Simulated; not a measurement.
# C: symmetry broken, then relaxed

The task, for C: break the symmetry and see whether a relaxation comes back.

Program: an electronic-structure code. Level of theory: DFT PBE, scalar-relativistic, plane waves, PAW. These are calculated values, not measurements.

2 further runs of the same task are left out: 2 set aside as unsound or not needed.

**Experimental background.**

From “Characterization of the Materials Synthesized by High Pressure-High Temperature Treatment of a Polymer Derived t-BC2N Ceramic”, 2011, pmc:5448883, for a powder of C: lattice constant a 3.567 Å.

The runs below are set against these values where they give the same quantity.

### Step 1. The system as given

The structure is cubic, space group Fd-3m (No. 227). The conventional cell has a = 3.571 Å, b = 3.571 Å, c = 3.571 Å, α = 90.00°, β = 90.00°, γ = 90.00°. C (site symmetry -43m) has 4 C at 1.55 Å as nearest neighbours.

As a file:

```xyz
4
Lattice="0.0000 -1.7857 -1.7857 0.0000 1.7857 -1.7857 3.5715 0.0000 0.0000" Properties=species:S:1:pos:R:3 pbc="T T T"
C     0.0000    0.0000   -1.7857
C     1.7857    0.0000    0.0000
C     0.8929    0.8929   -0.8929
C     2.6786   -0.8929   -0.8929
```

It is built from the cell relaxed beforehand with the same method (5.69 Å³/atom).

### Step 2. The reference: the undisturbed cell on the scan's mesh

Contents of input.yaml:

```yaml
crystal:
  lattice:
    - [0.0, -1.785737532, -1.785737532]
    - [0.0, 1.785737532, -1.785737532]
    - [3.571475064, 0.0, 0.0]
  atoms:
    - { symbol: C, position: [0.5, 0.5, 0.0] }
    - { symbol: C, position: [0.0, 0.0, 0.5] }
    - { symbol: C, position: [0.0, 0.5, 0.25] }
    - { symbol: C, position: [0.5, 0.0, 0.75] }
basis:
  ecutwfc: 420
kpoints:
  mp_grid: { grid: [8, 8, 6] }
hamiltonian:
  xc: pbe
scf:
  occupations: { method: gaussian, width: 0.05 }
output:
  forces: true
  stress: true
  eigenvalues: true
```

Started as:

```sh
$ dft run input.yaml --threads 1 --pin off --max-ram 2560MiB --backend cpu --events-out ev --progress --plain --runs-dir out
```

What it wrote, shortened:

```text
Warning: RAYON_NUM_THREADS=1 ignored (pool sized by the plan → 1); use --threads N
[...]
Pseudopotentials: kind: paw
Pseudopotential: C, paw, valence charge 4, recommended cutoff 420 eV (normal), C.paw
Functional definition: PBE
[...]
Crystal: 4 atoms, lattice volume = 22.778 Å³
Basis set: ecut = 420 eV, 451 PW (Γ), exchange–correlation on 36×36×48 points (8 copies of the dense FFT grid, shifted against one another)
Bands: 12, of which v1, the nominal top of the filled ones, is band 8 counted from 1 (7 counted from 0)
Symmetry: 32 space group operations
Space group: Fd-3m (ITA 227), of the structure as read, at distance tolerance 2.8e-5 Å
k-points: 60 of 384
[...]
SCF iter   1: F=—  HF=-1003.230923 eV  |F-HF|=—  |Δ(HF+E_count)|=         —  Δρ=1.83e-3  dr2=2.36e-4  ethr=1.77e-3  ⟨swp⟩=5.2  Hψ=4051  notcnv=0
[...]
SCF iter   6: F=-1003.231084 eV  HF=-1003.231084 eV  |F-HF|=6.48e-12  |Δ(HF+E_count)|=  6.10e-10  Δρ=4.06e-7  dr2=1.78e-11  ethr=1.63e-11  ⟨swp⟩=1.1  Hψ=2217  notcnv=0
[...]
SCF converged after 6 iterations
Free energy (F): -1003.231084 eV
[...]
E sigma→0 (E₀):  -1003.231084 eV
Fermi energy:    15.310610 eV
[...]
--- Forces (eV/Å), atoms counted from 1 ---
  atom   1  C     -0.00000000     0.00000000     0.00000000
  atom   2  C      0.00000000     0.00000000     0.00000000
  atom   3  C      0.00000000     0.00000000    -0.00000000
  atom   4  C      0.00000000     0.00000000    -0.00000000
[...]
--- Stress (GPa, compression-positive) ---
        0.021270       0.000000       0.000000
        0.000000       0.062708       0.000000
        0.000000       0.000000       0.062708
  P = ⅓ Tr σ = 0.0489 GPa (0.489 kbar)
--- Band table (eV; the first three rows and the last of 60) ---
  k-point 0: bands = ["-8.1808", "0.5054", "0.5054", "6.9623", "6.9623", "13.2451", "13.2451", "13.2451", "18.0034", "18.0034", "18.8278", "18.8279"]
[...]
```

Wall time 1.1 s (1 thread of Intel Xeon Platinum 8259CL at 2.50GHz (Skylake/Cascade Lake), shared host); peak memory 0.32 GiB.

The cell is repeated 2 times, 4 atoms in all. The reference gives a free energy of -1003.2311 eV, pressure 0.05 GPa, largest force 0.000 eV/Å and gap on the mesh 4.13 eV.

### Step 3. Changed: dispersion d3bj, eigensolver.kind davidson

input.yaml: that of step 2 with these lines changed.

```diff
@@ -16,7 +16,9 @@
   xc: pbe
+  dispersion: d3bj
 scf:
   occupations: { method: gaussian, width: 0.05 }
+  eigensolver: { kind: davidson }
 output:
   forces: true
+  eigenvalues: true
   stress: true
-  eigenvalues: true
```

Started as:

```sh
$ dft run input.yaml --threads 1 --pin off --max-ram 2560MiB --backend cpu --events-out ev --progress --plain --runs-dir out
```

What it wrote, shortened:

```text
Warning: RAYON_NUM_THREADS=1 ignored (pool sized by the plan → 1); use --threads N
[...]
[... 3 set-up lines as earlier in the session ...]
[...]
Crystal: 4 atoms, lattice volume = 22.778 Å³
Basis set: ecut = 420 eV, 451 PW (Γ), exchange–correlation on 36×36×48 points (8 copies of the dense FFT grid, shifted against one another)
Bands: 12, of which v1, the nominal top of the filled ones, is band 8 counted from 1 (7 counted from 0)
[... 2 set-up lines as earlier in the session ...]
k-points: 60 of 384
[...]
SCF iter   1: F=—  HF=-1003.992937 eV  |F-HF|=—  |Δ(HF+E_count)|=         —  Δρ=1.85e-3  dr2=2.55e-4  ethr=1.77e-3  ⟨swp⟩=6.6  Hψ=3468  notcnv=0
[...]
SCF iter   6: F=-1003.993377 eV  HF=-1003.993377 eV  |F-HF|=7.96e-13  |Δ(HF+E_count)|=  5.70e-10  Δρ=8.83e-8  dr2=1.99e-13  ethr=1.00e-12  ⟨swp⟩=3.0  Hψ=1539  notcnv=0
[...]
SCF converged after 6 iterations
Free energy (F): -1003.993377 eV
[...]
E sigma→0 (E₀):  -1003.993377 eV
Fermi energy:    15.310612 eV
[...]
--- Forces (eV/Å), atoms counted from 1 ---
  atom   1  C      0.00000000    -0.00000000     0.00000000
  atom   2  C     -0.00000000    -0.00000000     0.00000000
  atom   3  C      0.00000000    -0.00000000    -0.00000000
  atom   4  C      0.00000000    -0.00000000    -0.00000000
[...]
--- Stress (GPa, compression-positive) ---
       -5.317696       0.000000       0.000000
        0.000000      -5.276257       0.000000
        0.000000       0.000000      -5.276257
  P = ⅓ Tr σ = -5.2901 GPa (-52.901 kbar)
--- Band table (eV; the first three rows and the last of 60) ---
  k-point 0: bands = ["-8.1808", "0.5054", "0.5054", "6.9623", "6.9623", "13.2451", "13.2451", "13.2451", "18.0034", "18.0034", "18.8278"]
[...]
```

It took 1.6 s on 1 thread of Intel Xeon Platinum 8259CL at 2.50GHz (Skylake/Cascade Lake), shared host; peak memory 0.31 GiB.

| run | ending | energy change | pressure (GPa) | gap (eV) | force (eV/Å) | cycles | time |
| --- | --- | --- | --- | --- | --- | --- | --- |
| step 2 | converged | 0 | 0.0 | 4.13 | 0.00 | 6 | 1.1 s |
| variant | converged | -190.6 meV/atom (offset of the dispersion model) | -5.3 | 4.13 | 0.00 | 6 | 1.6 s |

Changing the dispersion term and solver moves the energy by -190.6 meV/atom, and the pressure goes from 0.0 to -5.3 GPa. The dispersion term adds attraction between atoms and pulls the pressure down.

### Step 4. Breaking the symmetry

A zone-boundary wave of random shape, sigma 0.1 Å. Displacements in the unstrained cell, with the mean shift removed:

```csv
atom,ux (Å),uy (Å),uz (Å)
C1,-0.042,0.134,0.112
C2,0.042,-0.134,-0.112
C3,-0.062,-0.054,0.276
C4,0.062,0.054,-0.276
```

### Step 5. Single point of the disturbed structure

Contents of input.yaml:

```yaml
crystal:
  lattice:
    - [0.0, -1.785737532, -1.785737532]
    - [0.0, 1.785737532, -1.785737532]
    - [3.571475064, 0.0, 0.0]
  atoms:
    - { symbol: C, position: [0.4313792, 0.5061719118, -0.0118728892] }
    - { symbol: C, position: [0.0686208, -0.0061719118, 0.5118728892] }
    - { symbol: C, position: [-0.0623062216, 0.4076684106, 0.2326192422] }
    - { symbol: C, position: [0.5623062216, 0.0923315894, 0.7673807578] }
basis:
  ecutwfc: 420
kpoints:
  mp_grid: { grid: [8, 8, 6] }
hamiltonian:
  xc: pbe
scf:
  occupations: { method: gaussian, width: 0.05 }
output:
  forces: true
  stress: true
  eigenvalues: true
```

Started as:

```sh
$ dft run input.yaml --threads 1 --pin off --max-ram 2560MiB --backend cpu --events-out ev --progress --plain --runs-dir out
```

What it wrote, shortened:

```text
Warning: RAYON_NUM_THREADS=1 ignored (pool sized by the plan → 1); use --threads N
[...]
[... 3 set-up lines as earlier in the session ...]
[...]
Crystal: 4 atoms, lattice volume = 22.778 Å³
Basis set: ecut = 420 eV, 451 PW (Γ), exchange–correlation on 36×36×48 points (8 copies of the dense FFT grid, shifted against one another)
Bands: 12, of which v1, the nominal top of the filled ones, is band 8 counted from 1 (7 counted from 0)
Symmetry: 1 space group operations
Space group: P1 (ITA 1), of the structure as read, at distance tolerance 2.8e-5 Å
k-points: 196 of 384 (time reversal used)
[...]
SCF iter   1: F=—  HF=-999.668478 eV  |F-HF|=—  |Δ(HF+E_count)|=         —  Δρ=6.78e-3  dr2=4.75e-3  ethr=1.77e-3  ⟨swp⟩=5.8  Hψ=13637  notcnv=0
[...]
SCF iter   6: F=-999.669506 eV  HF=-999.669506 eV  |F-HF|=2.75e-10  |Δ(HF+E_count)|=   6.18e-9  Δρ=1.80e-6  dr2=3.71e-10  ethr=4.70e-11  ⟨swp⟩=1.8  Hψ=7529  notcnv=0
[...]
SCF converged after 6 iterations
Free energy (F): -999.669506 eV
[...]
E sigma→0 (E₀):  -999.669506 eV
Fermi energy:    14.687565 eV
[...]
--- Forces (eV/Å), atoms counted from 1 ---
  atom   1  C      4.75932930    -0.00825177    -4.71583255
  atom   2  C     -0.86896204     3.17024853     2.97399788
  atom   3  C      1.87681102     1.50281840    -6.79610482
  atom   4  C     -5.76717934    -4.66481850     8.53794242
[...]
--- Stress (GPa, compression-positive) ---
       30.825930      16.753769      -9.614505
       16.753771      20.191615     -18.350647
       -9.614505     -18.350647       5.232613
  P = ⅓ Tr σ = 18.7501 GPa (187.501 kbar)
--- Band table (eV; the first three rows and the last of 196) ---
  k-point 0: bands = ["-8.4013", "0.1038", "0.5744", "7.1133", "7.5073", "11.7467", "13.0529", "13.8048", "15.7499", "18.4507", "18.7565", "19.7856"]
[...]
```

Wall time 4.4 s (1 thread of Intel Xeon Platinum 8259CL at 2.50GHz (Skylake/Cascade Lake), shared host); peak memory 0.38 GiB.

### Step 6. Changing settings: xc r2scan

input.yaml: that of step 5 with these lines changed.

```diff
@@ -15,3 +15,3 @@
 hamiltonian:
-  xc: pbe
+  xc: r2scan
 scf:
@@ -20,3 +20,3 @@
   forces: true
+  eigenvalues: true
   stress: true
-  eigenvalues: true
```

Started as:

```sh
$ dft run input.yaml --threads 1 --pin off --max-ram 2560MiB --backend cpu --events-out ev --progress --plain --runs-dir out
```

What it wrote, shortened:

```text
Warning: basis.ecutwfc = 420 eV is below the records' recommended 500 eV, and the density's cutoff is lower with it unless basis.ecutrho_ratio is high enough to keep the records' density cutoff: compare with a run at a higher cutoff
Warning: RAYON_NUM_THREADS=1 ignored (pool sized by the plan → 1); use --threads N
[...]
[... 1 set-up line as earlier in the session ...]
Pseudopotential: C, paw, valence charge 4, recommended cutoff 500 eV (meta_gga), C.paw
Functional definition: r2SCAN
[...]
Crystal: 4 atoms, lattice volume = 22.778 Å³
Basis set: ecut = 420 eV, 451 PW (Γ), exchange–correlation on 72×72×96 points (64 copies of the dense FFT grid, shifted against one another)
Bands: 12, of which v1, the nominal top of the filled ones, is band 8 counted from 1 (7 counted from 0)
[... 2 set-up lines as earlier in the session ...]
k-points: 196 of 384 (time reversal used)
[...]
SCF iter   1: F=—  HF=-1002.399835 eV  |F-HF|=—  |Δ(HF+E_count)|=         —  Δρ=1.10e-2  dr2=1.01e-2  dr2_τ=7.30e-1  ethr=1.77e-3  ⟨swp⟩=6.3  Hψ=14158  notcnv=0
[...]
SCF iter   7: F=-1002.507354 eV  HF=-1002.507354 eV  |F-HF|=3.90e-9  |Δ(HF+E_count)|=   6.18e-8  Δρ=9.98e-6  dr2=1.40e-8  dr2_τ=1.74e-9  ethr=6.25e-10  ⟨swp⟩=5.8  Hψ=11068  notcnv=0
[...]
SCF converged after 7 iterations
Free energy (F): -1002.507354 eV
[...]
E sigma→0 (E₀):  -1002.507354 eV
Fermi energy:    14.765432 eV
[...]
--- Forces (eV/Å), atoms counted from 1 ---
  atom   1  C      4.84713061    -0.30062698    -4.79844491
  atom   2  C     -0.96343438     3.41914422     3.06245214
  atom   3  C      2.01177614     1.50550822    -7.12327678
  atom   4  C     -5.89540663    -4.62405085     8.85927655
[...]
--- Stress (GPa, compression-positive) ---
       28.326735      16.511769      -9.759649
       16.511794      16.432396     -18.842354
       -9.759660     -18.842338       2.306183
  P = ⅓ Tr σ = 15.6884 GPa (156.884 kbar)
--- Band table (eV; the first three rows and the last of 196) ---
  k-point 0: bands = ["-9.6200", "-0.7285", "-0.2302", "6.7547", "7.1661", "11.6780", "13.0565", "13.8136", "15.8479", "18.7231", "19.0311", "20.1278"]
[...]
```

Wall time 8.9 s (1 thread of Intel Xeon Platinum 8259CL at 2.50GHz (Skylake/Cascade Lake), shared host); peak memory 0.41 GiB.

| run | ending | energy change | pressure (GPa) | gap (eV) | force (eV/Å) | cycles | time |
| --- | --- | --- | --- | --- | --- | --- | --- |
| step 5 | converged | - | 18.8 | 1.77 | 11.31 | 6 | 4.4 s |
| variant | converged | not comparable | 15.7 | 1.90 | 11.60 | 7 | 8.9 s |

After a change of functional the difference of the totals has no physical meaning; the pressure goes from 18.8 to 15.7 GPa, the gap on the mesh goes from 1.77 to 1.90 eV and the largest force goes from 11.31 to 11.60 eV/Å. The cutoff is under what these potentials recommend, as the log warns, so basis error is mixed in. Cost: 7 SCF cycles against 6, 8.9 s against 4.4 s.

(Part 1 of 2 ends here.)
